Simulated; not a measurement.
**CoN₂ (quartet): B2PLYP, RPA-PBE over vertical spin and charge gaps, def2-SVP**

Aim: run CoN₂ (quartet) with these functionals over vertical spin and charge gaps, and hold them against the top wave-function level at the same points.

Program: an electronic-structure code, Gaussian basis. Level of theory: def2-SVP, all electrons in the functionals, frozen cores in the correlation of double hybrids and RPA. These are calculated values, not measurements.

Plan: B2PLYP, RPA-PBE, at charge 0, quartet; charge 0, doublet; charge 0, sextet; charge 1, triplet; charge 1, quintet.

8 further runs of the same task are left out: 3 for a known fault of the program, 5 set aside as unsound or not needed.

## 1. The geometry

The geometry is a PBE0/def2-TZVP stationary point (not a proven minimum).

3 atoms, charge 0, spin multiplicity 4.

Atoms are counted from 1 here; the program's logs count them from 0.

Bond lengths: Co1–N2 1.620 Å, Co1–N3 1.620 Å. Angles: N2–Co1–N3 106.8°.

No dispersion term is added.

The geometry shown and the zero of energy belong to the point charge 0, quartet. The yardstick, UCCSD(T), and other wave-function levels (R restricted, U unrestricted, valence and pair active spaces) come from earlier runs.

## 2. B2PLYP, charge 0, quartet

File in.yaml:

```yaml
crystal:
  periodic: [false, false, false]
  atoms:
    - {symbol: Co, position_ang: [0.000000, -0.311300, 0.000000]}
    - {symbol: N, position_ang: [0.000000, 0.654898, -1.300137]}
    - {symbol: N, position_ang: [0.000000, 0.654898, 1.300137]}
basis:
  gaussian: {orbitals: def2-SVP}
magnetization: {spin_polarized: true, initial_magnetization: 3}
hamiltonian: {xc: {name: B2PLYP}}
correlation: {electrons: outside_noble_gas}
```

Launch:

```
> dft run in.yaml --threads 1 --pin off --events-out ev --progress --plain --max-ram 4096MiB --backend cpu
```

Standard output (excerpt; [...] marks lines left out):

```text
Functional definition: B2PLYP
  name "B2PLYP"
  cite "Grimme, J. Chem. Phys. 124, 034108 (2006) doi:10.1063/1.2148954"
  cite "Becke, Phys. Rev. A 38, 3098 (1988) doi:10.1103/PhysRevA.38.3098"
  cite "Lee, Yang & Parr, Phys. Rev. B 37, 785 (1988) doi:10.1103/PhysRevB.37.785"
[...]
613 factors; integrals over basis functions are off by at most 6.9e-4 eV
[...]
mean field -40575.38903329 eV, -1491.1180439868 hartree, gradient 5.3e-9 eV, S^2 4.794518; 16 other end points of the search recorded, 0 dependent functions left out
11 core orbitals not correlated: weight in the atoms' cores, before any rotation towards them, 0.999 or more for the frozen orbitals, at most 0.001 for the correlated occupied ones
reference -40575.38917439 eV, -1491.1180491724 hartree; 11, 8 occupied and 37, 40 virtual orbitals, 613 factors
second order -20.43989599 eV of doubles, -0.00000000 eV of singles
Total energy: -40580.90794631 eV, -1491.3208602996 hartree
```

Wall time 78 s (1 thread of AMD EPYC 7R13, shared host).

From the report: ⟨S²⟩ of the determinant 4.795 (pure quartet: 3.75). The determinant is far from a pure spin state, so its energy mixes those of several spin states (harmless only where they are near-degenerate, as at dissociation).

## 3. B2PLYP, charge 0, doublet

in.yaml, as its differences from that of step 2:

```diff
@@ -8,3 +8,3 @@
   gaussian: {orbitals: def2-SVP}
-magnetization: {spin_polarized: true, initial_magnetization: 3}
+magnetization: {spin_polarized: true, initial_magnetization: 1}
 hamiltonian: {xc: {name: B2PLYP}}
```

Launched as before.

Standard output (excerpt; [...] marks lines left out):

```text
Functional definition: B2PLYP
  name "B2PLYP"
  cite "Grimme, J. Chem. Phys. 124, 034108 (2006) doi:10.1063/1.2148954"
  cite "Becke, Phys. Rev. A 38, 3098 (1988) doi:10.1103/PhysRevA.38.3098"
  cite "Lee, Yang & Parr, Phys. Rev. B 37, 785 (1988) doi:10.1103/PhysRevB.37.785"
[...]
613 factors; integrals over basis functions are off by at most 6.9e-4 eV
[...]
mean field -40575.58410623 eV, -1491.1252127852 hartree, gradient 3.0e-10 eV, S^2 2.787175; 21 other end points of the search recorded, 0 dependent functions left out
11 core orbitals not correlated: weight in the atoms' cores, before any rotation towards them, 0.999 or more for the frozen orbitals, at most 0.001 for the correlated occupied ones
reference -40575.58424825 eV, -1491.1252180045 hartree; 10, 9 occupied and 38, 39 virtual orbitals, 613 factors
second order -20.98138566 eV of doubles, -0.00000000 eV of singles
Total energy: -40581.24922238 eV, -1491.3334019639 hartree
```

Wall time 1.9 min (1 thread of AMD EPYC 7R13, shared host).

From the report: ⟨S²⟩ of the determinant 2.787 (pure doublet: 0.75). The determinant is far from a pure spin state, so its energy mixes those of several spin states (harmless only where they are near-degenerate, as at dissociation).

From charge 0, quartet: -0.341 eV.

## 4. B2PLYP, charge 0, sextet

in.yaml, as its differences from that of step 3:

```diff
@@ -8,3 +8,3 @@
   gaussian: {orbitals: def2-SVP}
-magnetization: {spin_polarized: true, initial_magnetization: 1}
+magnetization: {spin_polarized: true, initial_magnetization: 5}
 hamiltonian: {xc: {name: B2PLYP}}
```

The command is unchanged.

Standard output (excerpt; [...] marks lines left out):

```text
Functional definition: B2PLYP
  name "B2PLYP"
  cite "Grimme, J. Chem. Phys. 124, 034108 (2006) doi:10.1063/1.2148954"
  cite "Becke, Phys. Rev. A 38, 3098 (1988) doi:10.1103/PhysRevA.38.3098"
  cite "Lee, Yang & Parr, Phys. Rev. B 37, 785 (1988) doi:10.1103/PhysRevB.37.785"
[...]
613 factors; integrals over basis functions are off by at most 6.9e-4 eV
[...]
mean field -40575.47591144 eV, -1491.1212367000 hartree, gradient 6.0e-6 eV, S^2 8.795561; 6 other end points of the search recorded, 0 dependent functions left out
11 core orbitals not correlated: weight in the atoms' cores, before any rotation towards them, 0.999 or more for the frozen orbitals, at most 0.001 for the correlated occupied ones
reference -40575.47605429 eV, -1491.1212419497 hartree; 12, 7 occupied and 36, 41 virtual orbitals, 613 factors
second order -22.38810288 eV of doubles, -0.00000000 eV of singles
Total energy: -40581.52084207 eV, -1491.3433838032 hartree
```

Run time: 9 s. Hardware: 1 thread of AMD EPYC 7R13, shared host.

From the report: ⟨S²⟩ of the determinant 8.796 (pure sextet: 8.75).

From charge 0, quartet: -0.613 eV.

## 5. B2PLYP, charge 1, triplet

in.yaml, as its differences from that of step 4:

```diff
@@ -8,3 +8,4 @@
   gaussian: {orbitals: def2-SVP}
-magnetization: {spin_polarized: true, initial_magnetization: 5}
+total_charge: 1
+magnetization: {spin_polarized: true, initial_magnetization: 2}
 hamiltonian: {xc: {name: B2PLYP}}
```

Same command.

Standard output (excerpt; [...] marks lines left out):

```text
Functional definition: B2PLYP
  name "B2PLYP"
  cite "Grimme, J. Chem. Phys. 124, 034108 (2006) doi:10.1063/1.2148954"
  cite "Becke, Phys. Rev. A 38, 3098 (1988) doi:10.1103/PhysRevA.38.3098"
  cite "Lee, Yang & Parr, Phys. Rev. B 37, 785 (1988) doi:10.1103/PhysRevB.37.785"
[...]
613 factors; integrals over basis functions are off by at most 6.9e-4 eV
[...]
mean field -40567.16294858 eV, -1490.8157409496 hartree, gradient 3.7e-6 eV, S^2 3.924076; 12 other end points of the search recorded, 0 dependent functions left out
11 core orbitals not correlated: weight in the atoms' cores, before any rotation towards them, 0.999 or more for the frozen orbitals, at most 0.001 for the correlated occupied ones
reference -40567.16310105 eV, -1490.8157465527 hartree; 10, 8 occupied and 38, 40 virtual orbitals, 613 factors
second order -17.06988628 eV of doubles, -0.00000000 eV of singles
Total energy: -40571.77197034 eV, -1490.9851193753 hartree
```

It took 40 s on 1 thread of AMD EPYC 7R13, shared host.

From the report: ⟨S²⟩ of the determinant 3.924 (pure triplet: 2.00). The determinant is far from a pure spin state, so its energy mixes those of several spin states (harmless only where they are near-degenerate, as at dissociation).

From charge 0, quartet: +9.136 eV.

## 6. B2PLYP, charge 1, quintet

in.yaml, as its differences from that of step 5:

```diff
@@ -9,3 +9,3 @@
 total_charge: 1
-magnetization: {spin_polarized: true, initial_magnetization: 2}
+magnetization: {spin_polarized: true, initial_magnetization: 4}
 hamiltonian: {xc: {name: B2PLYP}}
```

Launched as before.

Standard output (excerpt; [...] marks lines left out):

```text
Functional definition: B2PLYP
  name "B2PLYP"
  cite "Grimme, J. Chem. Phys. 124, 034108 (2006) doi:10.1063/1.2148954"
  cite "Becke, Phys. Rev. A 38, 3098 (1988) doi:10.1103/PhysRevA.38.3098"
  cite "Lee, Yang & Parr, Phys. Rev. B 37, 785 (1988) doi:10.1103/PhysRevB.37.785"
[...]
613 factors; integrals over basis functions are off by at most 6.9e-4 eV
[...]
mean field -40567.15286719 eV, -1490.8153704653 hartree, gradient 2.0e-6 eV, S^2 7.362465; 17 other end points of the search recorded, 0 dependent functions left out
11 core orbitals not correlated: weight in the atoms' cores, before any rotation towards them, 0.999 or more for the frozen orbitals, at most 0.001 for the correlated occupied ones
reference -40567.15298507 eV, -1490.8153747976 hartree; 11, 7 occupied and 37, 41 virtual orbitals, 613 factors
second order -16.73891555 eV of doubles, -0.00000000 eV of singles
Total energy: -40571.67249227 eV, -1490.9814636237 hartree
```

Wall time 54 s (1 thread of AMD EPYC 7R13, shared host).

From the report: ⟨S²⟩ of the determinant 7.362 (pure quintet: 6.00). The determinant is far from a pure spin state, so its energy mixes those of several spin states (harmless only where they are near-degenerate, as at dissociation).

From charge 0, quartet: +9.235 eV.

## 7. RPA-PBE, charge 0, quartet

File in.yaml:

```yaml
crystal:
  periodic: [false, false, false]
  atoms:
    - {symbol: Co, position_ang: [0.000000, -0.311300, 0.000000]}
    - {symbol: N, position_ang: [0.000000, 0.654898, -1.300137]}
    - {symbol: N, position_ang: [0.000000, 0.654898, 1.300137]}
basis:
  gaussian: {orbitals: def2-SVP}
magnetization: {spin_polarized: true, initial_magnetization: 3}
hamiltonian: {xc: {name: PBE}}
correlation: {method: rpa, electrons: outside_noble_gas}
```

The command is unchanged.

Standard output (excerpt; [...] marks lines left out):

```text
Functional definition: PBE
  name "PBE"
  cite "Perdew, Burke & Ernzerhof, Phys. Rev. Lett. 77, 3865 (1996) doi:10.1103/PhysRevLett.77.3865"
  parent pbe
[...]
613 factors; integrals over basis functions are off by at most 6.9e-4 eV
[...]
mean field -40585.00554550 eV, -1491.4714442923 hartree, gradient 6.9e-6 eV, S^2 3.760660; 11 other end points of the search recorded, 0 dependent functions left out
11 core orbitals not correlated: weight in the atoms' cores, before any rotation towards them, 0.999 or more for the frozen orbitals, at most 0.000 for the correlated occupied ones
reference -40529.50632989 eV, -1489.4318857373 hartree; 11, 8 occupied and 37, 40 virtual orbitals, 613 factors
Total energy: -40559.05042451 eV, -1490.5176111891 hartree
```

Wall time 16 s (1 thread of AMD EPYC 7R13, shared host).

From the report: ⟨S²⟩ of the determinant 3.761 (pure quartet: 3.75).

## 8. RPA-PBE, charge 0, doublet

in.yaml, as its differences from that of step 7:

```diff
@@ -8,3 +8,3 @@
   gaussian: {orbitals: def2-SVP}
-magnetization: {spin_polarized: true, initial_magnetization: 3}
+magnetization: {spin_polarized: true, initial_magnetization: 1}
 hamiltonian: {xc: {name: PBE}}
```

Same command.

Standard output (excerpt; [...] marks lines left out):

```text
Functional definition: PBE
  name "PBE"
  cite "Perdew, Burke & Ernzerhof, Phys. Rev. Lett. 77, 3865 (1996) doi:10.1103/PhysRevLett.77.3865"
  parent pbe
[...]
613 factors; integrals over basis functions are off by at most 6.9e-4 eV
[...]
mean field -40585.01677471 eV, -1491.4718569582 hartree, gradient 4.4e-6 eV, S^2 1.463194; 33 other end points of the search recorded, 0 dependent functions left out
11 core orbitals not correlated: weight in the atoms' cores, before any rotation towards them, 0.999 or more for the frozen orbitals, at most 0.000 for the correlated occupied ones
reference -40528.34144974 eV, -1489.3890771813 hartree; 10, 9 occupied and 38, 39 virtual orbitals, 613 factors
Total energy: -40559.08463171 eV, -1490.5188682805 hartree
```

Run time: 39 s. Hardware: 1 thread of AMD EPYC 7R13, shared host.

From the report: ⟨S²⟩ of the determinant 1.463 (pure doublet: 0.75). The determinant is far from a pure spin state, so its energy mixes those of several spin states (harmless only where they are near-degenerate, as at dissociation).

From charge 0, quartet: -0.034 eV.

## 9. RPA-PBE, charge 0, sextet

in.yaml, as its differences from that of step 8:

```diff
@@ -8,3 +8,3 @@
   gaussian: {orbitals: def2-SVP}
-magnetization: {spin_polarized: true, initial_magnetization: 1}
+magnetization: {spin_polarized: true, initial_magnetization: 5}
 hamiltonian: {xc: {name: PBE}}
```

The command is unchanged.

Standard output (excerpt; [...] marks lines left out):

```text
Functional definition: PBE
  name "PBE"
  cite "Perdew, Burke & Ernzerhof, Phys. Rev. Lett. 77, 3865 (1996) doi:10.1103/PhysRevLett.77.3865"
  parent pbe
[...]
613 factors; integrals over basis functions are off by at most 6.9e-4 eV
[...]
mean field -40584.56550758 eV, -1491.4552731971 hartree, gradient 6.6e-6 eV, S^2 8.757756; 0 other end points of the search recorded, 0 dependent functions left out
11 core orbitals not correlated: weight in the atoms' cores, before any rotation towards them, 0.999 or more for the frozen orbitals, at most 0.000 for the correlated occupied ones
reference -40531.50907176 eV, -1489.5054851435 hartree; 12, 7 occupied and 36, 41 virtual orbitals, 613 factors
Total energy: -40558.70995608 eV, -1490.5050992051 hartree
```

Run time: 3 s. Hardware: 1 thread of AMD EPYC 7R13, shared host.

From the report: ⟨S²⟩ of the determinant 8.758 (pure sextet: 8.75).

From charge 0, quartet: +0.340 eV.

## 10. RPA-PBE, charge 1, triplet

in.yaml, as its differences from that of step 9:

```diff
@@ -8,3 +8,4 @@
   gaussian: {orbitals: def2-SVP}
-magnetization: {spin_polarized: true, initial_magnetization: 5}
+total_charge: 1
+magnetization: {spin_polarized: true, initial_magnetization: 2}
 hamiltonian: {xc: {name: PBE}}
```

The command is unchanged.

Standard output (excerpt; [...] marks lines left out):

```text
Functional definition: PBE
  name "PBE"
  cite "Perdew, Burke & Ernzerhof, Phys. Rev. Lett. 77, 3865 (1996) doi:10.1103/PhysRevLett.77.3865"
  parent pbe
[...]
613 factors; integrals over basis functions are off by at most 6.9e-4 eV
[...]
mean field -40575.52993915 eV, -1491.1232221819 hartree, gradient 1.7e-6 eV, S^2 2.338570; 9 other end points of the search recorded, 0 dependent functions left out
11 core orbitals not correlated: weight in the atoms' cores, before any rotation towards them, 0.999 or more for the frozen orbitals, at most 0.000 for the correlated occupied ones
reference -40520.09613532 eV, -1489.0860674654 hartree; 10, 8 occupied and 38, 40 virtual orbitals, 613 factors
Total energy: -40549.98418954 eV, -1490.1844331989 hartree
```

It took 15 s on 1 thread of AMD EPYC 7R13, shared host.

From the report: ⟨S²⟩ of the determinant 2.339 (pure triplet: 2.00).

From charge 0, quartet: +9.066 eV.

## 11. RPA-PBE, charge 1, quintet

in.yaml, as its differences from that of step 10:

```diff
@@ -9,3 +9,3 @@
 total_charge: 1
-magnetization: {spin_polarized: true, initial_magnetization: 2}
+magnetization: {spin_polarized: true, initial_magnetization: 4}
 hamiltonian: {xc: {name: PBE}}
```

The command is unchanged.

Standard output (excerpt; [...] marks lines left out):

```text
Functional definition: PBE
  name "PBE"
  cite "Perdew, Burke & Ernzerhof, Phys. Rev. Lett. 77, 3865 (1996) doi:10.1103/PhysRevLett.77.3865"
  parent pbe
[...]
613 factors; integrals over basis functions are off by at most 6.9e-4 eV
[...]
mean field -40575.57815846 eV, -1491.1249942088 hartree, gradient 1.8e-6 eV, S^2 6.025991; 14 other end points of the search recorded, 0 dependent functions left out
11 core orbitals not correlated: weight in the atoms' cores, before any rotation towards them, 0.999 or more for the frozen orbitals, at most 0.000 for the correlated occupied ones
reference -40521.06910795 eV, -1489.1218235499 hartree; 11, 7 occupied and 37, 41 virtual orbitals, 613 factors
Total energy: -40550.12796499 eV, -1490.1897168496 hartree
```

It took 14 s on 1 thread of AMD EPYC 7R13, shared host.

From the report: ⟨S²⟩ of the determinant 6.026 (pure quintet: 6.00).

From charge 0, quartet: +8.922 eV.

## 12. The comparison

No level is safe as a reference over these points; UCCSD(T) serves as a yardstick only. It comes from earlier runs at the same points. Energies in eV, counted from charge 0, quartet; blanks weren't run or aren't comparable.

```tsv
level	quartet to doublet	quartet to sextet	ionisation to the triplet cation	ionisation to the quintet cation
UCCSD(T)	-0.218	-0.147	8.919	8.640
B2PLYP	-0.341	-0.613	9.136	9.235
RPA-PBE	-0.034	0.340	9.066	8.922
```

Largest miss and mean time a point (UCCSD(T) took 2.3 min a point; shared hosts):

```tsv
level	largest miss (eV)	where	time a point
B2PLYP	+0.595	ionisation to the quintet cation	59 s
RPA-PBE	+0.488	quartet to sextet	17 s
```

## 13. Outcome

| quantity | value |
| --- | --- |
| quartet to doublet, UCCSD(T) | -0.218 eV |
| quartet to sextet, UCCSD(T) | -0.147 eV |
| ionisation to the triplet cation, UCCSD(T) | 8.919 eV |
| ionisation to the quintet cation, UCCSD(T) | 8.640 eV |
| largest miss, B2PLYP | +0.595 eV (ionisation to the quintet cation) |
| largest miss, RPA-PBE | +0.488 eV (quartet to sextet) |

What this shows: Of the functionals, RPA-PBE keep the smallest largest miss at the points compared (at most 0.488 eV) and B2PLYP strays most (0.595 eV, at ionisation to the quintet cation). B2PLYP, RPA-PBE clearly break the spin symmetry at some points (⟨S²⟩ up to 2.04 above the pure value), so energy there is bought with a mixed spin. Functionals and the yardstick converge differently with the basis, so part of each miss in def2-SVP is the basis. The yardstick itself may be off where one determinant is a poor start. The program flags that the yardstick's amplitudes may have other solutions at some points.
